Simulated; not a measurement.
# CH5BN2O: one molecule under many settings

Aim: run CH5BN2O under a spread of inputs, and see what each costs and gives.

The runs use an electronic-structure code, Gaussian basis; the settings change from run to run.

## (1) The molecule

An earlier PBE0-D4 in a triple-zeta def2 set relaxation fixed the geometry.

SMILES `N=C(O)BN`, 10 atoms, charge 0, spin multiplicity 1.

Atoms are counted from 1 here; the program's logs count them from 0.

Bond lengths: N1–C2 1.268 Å, N1–H6 1.016 Å, C2–O3 1.354 Å, C2–B4 1.581 Å, O3–H7 0.968 Å, B4–N5 1.379 Å, B4–H8 1.196 Å, N5–H9 1.005 Å, N5–H10 1.008 Å. Angles: C2–N1–H6 110.2°, N1–C2–O3 118.5°, N1–C2–B4 127.2°, O3–C2–B4 114.3°, C2–O3–H7 106.5°, C2–B4–N5 119.0°, C2–B4–H8 120.0°, N5–B4–H8 121.0°, B4–N5–H9 123.9°, B4–N5–H10 121.4°, H9–N5–H10 114.6°.

## (2) r2SCAN50/aug-cc-pVTZ

Set apart from the defaults: charge +1, multiplicity 2, atoms shaken by 0.03 Å, a point charge of -1.00 e beside it, D3(BJ) dispersion.

The input, in.yaml:

```yaml
crystal:
  periodic: [false, false, false]
  atoms:
    - {symbol: N, position_ang: [-0.349376, -1.624748, 1.109690]}
    - {symbol: C, position_ang: [0.105564, -0.692177, 0.536837]}
    - {symbol: O, position_ang: [1.479041, -0.520982, 0.505649]}
    - {symbol: B, position_ang: [-0.629724, 0.414647, -0.320075]}
    - {symbol: N, position_ang: [0.153627, 1.425643, -0.986792]}
    - {symbol: H, position_ang: [-1.391238, -1.662160, 0.952550]}
    - {symbol: H, position_ang: [1.805640, -1.303929, 1.083183]}
    - {symbol: H, position_ang: [-1.790551, 0.340284, -0.498758]}
    - {symbol: H, position_ang: [-0.272216, 2.184070, -1.551944]}
    - {symbol: H, position_ang: [1.171537, 1.454609, -0.863142]}
basis:
  gaussian: {orbitals: aug-cc-pVTZ, point_charges: [{charge: -1.00, position_ang: [6.552, 0.523, 0.794]}]}
total_charge: 1
magnetization: {spin_polarized: true, initial_magnetization: 1}
hamiltonian: {xc: {name: r2SCAN50}, dispersion: d3bj}
```

Started as:

```console
$ dft run in.yaml --threads 2 --pin off --events-out ev --progress --plain --max-ram 4352MiB
```

Log:

```text
Warning: the engine holds no damping parameters fitted to this dispersion correction and functional, so the run takes those fitted to r2scan50 beside the three-body term, which d3bj leaves out (hamiltonian.dispersion, under Limitations)
Functional definition: r2SCAN50
  name "r2SCAN50"
  cite "Bursch, Neugebauer, Ehlert & Grimme, J. Chem. Phys. 156, 134105 (2022) doi:10.1063/5.0086040"
  cite "Furness, Kaplan, Ning, Perdew & Sun, J. Phys. Chem. Lett. 11, 8208 (2020) doi:10.1021/acs.jpclett.0c02405"
  cite "Furness, Kaplan, Ning, Perdew & Sun, J. Phys. Chem. Lett. 11, 9248 (2020) doi:10.1021/acs.jpclett.0c03077"
  parent r2scan
  parameter a = 0.5
  parameter k0 = 0.174
  parameter k1 = 0.065
  parameter a1 = 4.9479
  exchange = (1 - a)*r2scan_x(k0 = k0, k1 = k1, a1 = a1) + a*exact_x
  correlation = r2scan_c
1503 factors; their error is unknown
mean field evaluation 1: about -6799.6927 eV, gradient 5.5e1 eV
mean field evaluation 2: about -6798.8892 eV, gradient 5.6e1 eV
mean field evaluation 4: about -6811.2469 eV, gradient 2.9e0 eV
mean field evaluation 8: about -6811.4480 eV, gradient 3.2e-1 eV
mean field evaluation 16: about -6811.4500 eV, gradient 5.7e-2 eV
mean field evaluation 32: about -6811.4513 eV, gradient 5.5e-4 eV
mean field -6811.45126865 eV, -250.3162171553 hartree, gradient 1.8e-5 eV, S^2 0.766980; 2 other end points of the search recorded, 0 dependent functions left out
reference -6811.45128000 eV, -250.3162175726 hartree; 19, 18 occupied and 326, 327 virtual orbitals, 1503 factors
Total energy: -6811.51084739 eV, -250.3184066337 hartree
```

Run time: 1.7 min. Hardware: 2 threads of Arm Neoverse V1, shared host; peak memory 1.1 GiB.

⟨S²⟩ 0.767.

## (3) HSE06/ANO-RCC-VTZP

Set apart from the defaults: multiplicity 3, restricted open-shell orbitals, coordinates scaled by 1.05, the search for lower states set to full.

The input, in.yaml:

```yaml
crystal:
  periodic: [false, false, false]
  atoms:
    - {symbol: N, position_ang: [-0.426478, -1.753520, 1.157880]}
    - {symbol: C, position_ang: [0.125076, -0.728587, 0.510438]}
    - {symbol: O, position_ang: [1.537753, -0.577539, 0.557620]}
    - {symbol: B, position_ang: [-0.657019, 0.436425, -0.376031]}
    - {symbol: N, position_ang: [0.123662, 1.479281, -1.009119]}
    - {symbol: H, position_ang: [-1.485980, -1.739304, 1.034550]}
    - {symbol: H, position_ang: [1.892192, -1.343922, 1.123894]}
    - {symbol: H, position_ang: [-1.907121, 0.404416, -0.489214]}
    - {symbol: H, position_ang: [-0.292471, 2.256744, -1.589057]}
    - {symbol: H, position_ang: [1.177536, 1.512352, -0.917915]}
basis:
  gaussian: {orbitals: ANO-RCC-VTZP}
magnetization: {spin_polarized: false, initial_magnetization: 2}
hamiltonian: {xc: {name: HSE06}}
scf: {lower_state_search: full}
output: {forces: true}
```

The command is unchanged.

Log, cut to the lines that bear on the results:

```text
Functional definition: HSE06
  name "HSE06"
  cite "Heyd, Scuseria & Ernzerhof, J. Chem. Phys. 118, 8207 (2003) doi:10.1063/1.1564060"
  cite "Krukau, Vydrov, Izmaylov & Scuseria, J. Chem. Phys. 125, 224106 (2006) doi:10.1063/1.2404663"
  cite "Heyd & Scuseria, J. Chem. Phys. 120, 7274 (2004) doi:10.1063/1.1668634"
  cite "Ernzerhof & Perdew, J. Chem. Phys. 109, 3313 (1998) doi:10.1063/1.476928"
  cite "Perdew, Burke & Ernzerhof, Phys. Rev. Lett. 77, 3865 (1996) doi:10.1103/PhysRevLett.77.3865"
  parent pbe
[...]
  # The whole range is PBE's own exchange, as in plane waves. The composition of these papers is wPBEh.
[...]
1464 factors; their error is unknown
116 factors; integrals over basis functions are off by at most 5.9e-7 eV
[...]
Relativity: scalar
Atom 0 at    -0.426478    -1.753520     1.157880 Å, force    -2.565089    -4.026083     2.502770 eV/Å
Atom 1 at     0.125076    -0.728587     0.510438 Å, force     1.654572     7.082882    -4.705883 eV/Å
Atom 2 at     1.537753    -0.577539     0.557620 Å, force    -1.826278    -2.575260     1.579600 eV/Å
Atom 3 at    -0.657019     0.436425    -0.376031 Å, force     1.354525    -0.903811     0.770522 eV/Å
Atom 4 at     0.123662     1.479281    -1.009119 Å, force     0.343877     0.397602    -0.236989 eV/Å
Atom 5 at    -1.485980    -1.739304     1.034550 Å, force     1.829583     0.096798     0.127215 eV/Å
Atom 6 at     1.892192    -1.343922     1.123894 Å, force    -0.734939     1.506151    -1.117201 eV/Å
Atom 7 at    -1.907121     0.404416    -0.489214 Å, force     1.208253    -0.012235     0.139500 eV/Å
Atom 8 at    -0.292471     2.256744    -1.589057 Å, force     0.858039    -1.562133     1.167063 eV/Å
Atom 9 at     1.177536     1.512352    -0.917915 Å, force    -2.122543    -0.003913    -0.226597 eV/Å
Dipole moment:     0.110833     0.025821    -0.005618 e Å
```

Run time: 2.1 min. Hardware: 2 threads of Arm Neoverse V1, shared host; peak memory 1.2 GiB.

Largest force 8.663 eV/Å, dipole 0.55 D.

## (4) B97M-V/x2c-TZVPPall

The input, in.yaml:

```yaml
crystal:
  periodic: [false, false, false]
  atoms:
    - {symbol: N, position_ang: [-0.406169, -1.670019, 1.102743]}
    - {symbol: C, position_ang: [0.119120, -0.693893, 0.486131]}
    - {symbol: O, position_ang: [1.464527, -0.550037, 0.531067]}
    - {symbol: B, position_ang: [-0.625732, 0.415643, -0.358125]}
    - {symbol: N, position_ang: [0.117773, 1.408839, -0.961065]}
    - {symbol: H, position_ang: [-1.415219, -1.656480, 0.985285]}
    - {symbol: H, position_ang: [1.802087, -1.279926, 1.070375]}
    - {symbol: H, position_ang: [-1.816305, 0.385158, -0.465918]}
    - {symbol: H, position_ang: [-0.278544, 2.149280, -1.513388]}
    - {symbol: H, position_ang: [1.121463, 1.440335, -0.874205]}
basis:
  gaussian: {orbitals: x2c-TZVPPall}
hamiltonian: {xc: {name: B97M-V}}
```

Same command.

Log, cut to the lines that bear on the results:

```text
Functional definition: B97M-V
  name "B97M-V"
  cite "Mardirossian & Head-Gordon, J. Chem. Phys. 142, 074111 (2015) doi:10.1063/1.4907719"
  cite "Becke, J. Chem. Phys. 107, 8554 (1997) doi:10.1063/1.475007"
  cite "Vydrov & Van Voorhis, J. Chem. Phys. 133, 244103 (2010) doi:10.1063/1.3521275"
  # Of w^i u^j: cxij and so on, Table III.
[...]
  gx(w, u) = cx00 + cx01*u + cx02*u^2 + (cx10 + cx11*u)*w
  gss(w, u) = css00 + css02*u^2 + css10*w + (css32*w^3 + css42*w^4)*u^2
  gos(w, u) = cos00 + cos01*u + cos03*u^3 + cos10*w + cos32*w^3*u^2
[...]
      + integral(e_c_pw_mod_opposite_spin*gos(b97_w_opposite, b97_u_opposite)) + vv10(b, c)
1106 factors; their error is unknown
[...]
mean field -6828.51613550 eV, -250.9433394451 hartree, gradient 5.3e-5 eV, S^2 0.000000; 0 other end points of the search recorded, 0 dependent functions left out
reference -6828.51619347 eV, -250.9433415755 hartree; 19, 19 occupied and 206, 206 virtual orbitals, 1106 factors
Total energy: -6828.51619347 eV, -250.9433415755 hartree
Relativity: scalar
```

Wall time 12 s (2 threads of Arm Neoverse V1, shared host); peak memory 0.3 GiB.

## (5) MP2/6-31G*

Options: charge -1, multiplicity 2.

in.yaml, as its differences from that of step 4:

```diff
@@ -14,3 +14,6 @@
 basis:
-  gaussian: {orbitals: x2c-TZVPPall}
-hamiltonian: {xc: {name: B97M-V}}
+  gaussian: {orbitals: "6-31G*"}
+total_charge: -1
+magnetization: {spin_polarized: true, initial_magnetization: 1}
+hamiltonian: {xc: {name: HF}}
+correlation: {method: mp2}
```

Launched as before.

Log:

```text
Functional definition: HF
  name "HF"
  cite "Fock, Z. Phys. 61, 126 (1930) doi:10.1007/BF01340294"
  parent pbe
  exchange = exact_x
  correlation = 0
845 factors; integrals over basis functions are off by at most 1.5e-3 eV
mean field evaluation 1: about -6777.0727 eV, gradient 2.5e1 eV
mean field evaluation 2: about -6777.1395 eV, gradient 2.5e1 eV
mean field evaluation 4: about -6780.1966 eV, gradient 3.1e0 eV
mean field evaluation 8: about -6780.2811 eV, gradient 3.9e-1 eV
mean field evaluation 16: about -6780.2884 eV, gradient 2.4e-6 eV
mean field -6780.28838328 eV, -249.1710022409 hartree, gradient 2.4e-6 eV, S^2 0.772416; 0 other end points of the search recorded, 0 dependent functions left out
5 core orbitals not correlated: weight in the atoms' cores, before any rotation towards them, 1.000 or more for the frozen orbitals, at most 0.000 for the correlated occupied ones
reference -6780.28838328 eV, -249.1710022409 hartree; 15, 14 occupied and 65, 66 virtual orbitals, 845 factors
second order -19.21244562 eV of doubles, -0.00000000 eV of singles
Total energy: -6799.50082890 eV, -249.8770465949 hartree
```

Run time: 0.85 s. Hardware: 2 threads of Arm Neoverse V1, shared host.

⟨S²⟩ 0.772.

## (6) PBE0-DH/6-31G

Set apart from the defaults: multiplicity 3, atoms shaken by 0.15 Å.

The input, in.yaml:

```yaml
crystal:
  periodic: [false, false, false]
  atoms:
    - {symbol: N, position_ang: [-0.599427, -1.672640, 0.985251]}
    - {symbol: C, position_ang: [0.111047, -0.528353, 0.472044]}
    - {symbol: O, position_ang: [1.553979, -0.315679, 0.530606]}
    - {symbol: B, position_ang: [-0.481321, 0.560341, -0.071818]}
    - {symbol: N, position_ang: [0.187450, 1.334891, -0.839023]}
    - {symbol: H, position_ang: [-1.274749, -2.146972, 1.074095]}
    - {symbol: H, position_ang: [1.835769, -1.173988, 0.783921]}
    - {symbol: H, position_ang: [-1.791561, 0.106889, -0.615844]}
    - {symbol: H, position_ang: [-0.057164, 2.543014, -1.332131]}
    - {symbol: H, position_ang: [0.947802, 1.842954, -1.288320]}
basis:
  gaussian: {orbitals: 6-31G}
magnetization: {spin_polarized: true, initial_magnetization: 2}
hamiltonian: {xc: {name: PBE0-DH}}
output: {forces: true}
```

Same command.

Log, cut to the lines that bear on the results:

```text
Functional definition: PBE0-DH
  name "PBE0-DH"
  cite "Brémond & Adamo, J. Chem. Phys. 135, 024106 (2011) doi:10.1063/1.3604569"
  cite "Perdew, Burke & Ernzerhof, Phys. Rev. Lett. 77, 3865 (1996) doi:10.1103/PhysRevLett.77.3865"
[...]
752 factors; integrals over basis functions are off by at most 4.6e-4 eV
[...]
mean field -6797.78165057 eV, -249.8138679567 hartree, gradient 2.4e-6 eV, S^2 2.010127; 4 other end points of the search recorded, 0 dependent functions left out
5 core orbitals not correlated: weight in the atoms' cores, before any rotation towards them, 1.000 or more for the frozen orbitals, at most 0.000 for the correlated occupied ones
reference -6797.78166322 eV, -249.8138684216 hartree; 15, 13 occupied and 35, 37 virtual orbitals, 752 factors
second order -16.17061482 eV of doubles, -0.00000000 eV of singles
[...]
Total energy: -6799.80299008 eV, -249.8881508133 hartree
Atom 0 at    -0.599427    -1.672640     0.985251 Å, force    15.667460    11.631381    -2.222646 eV/Å
Atom 1 at     0.111047    -0.528353     0.472044 Å, force     2.113533    -6.053679     3.977440 eV/Å
Atom 2 at     1.553979    -0.315679     0.530606 Å, force    -2.564426    -1.110555     0.471611 eV/Å
Atom 3 at    -0.481321     0.560341    -0.071818 Å, force    -9.596236    -0.899983    -2.293626 eV/Å
Atom 4 at     0.187450     1.334891    -0.839023 Å, force     3.512236    11.874593    -7.064292 eV/Å
Atom 5 at    -1.274749    -2.146972     1.074095 Å, force   -12.604134    -8.631551     1.171671 eV/Å
Atom 6 at     1.835769    -1.173988     0.783921 Å, force     1.930613    -1.629641     0.626463 eV/Å
Atom 7 at    -1.791561     0.106889    -0.615844 Å, force     1.846538     1.626513     1.813038 eV/Å
Atom 8 at    -0.057164     2.543014    -1.332131 Å, force    -2.666364    -3.408433     1.857852 eV/Å
Atom 9 at     0.947802     1.842954    -1.288320 Å, force     2.360780    -3.398646     1.662488 eV/Å
Dipole moment:     0.238920    -0.197091     0.038053 e Å
```

Run time: 8 s. Hardware: 2 threads of Arm Neoverse V1, shared host.

Largest force 19.639 eV/Å, dipole 1.50 D, ⟨S²⟩ 2.010.

(Continued in part 2 of 2.)
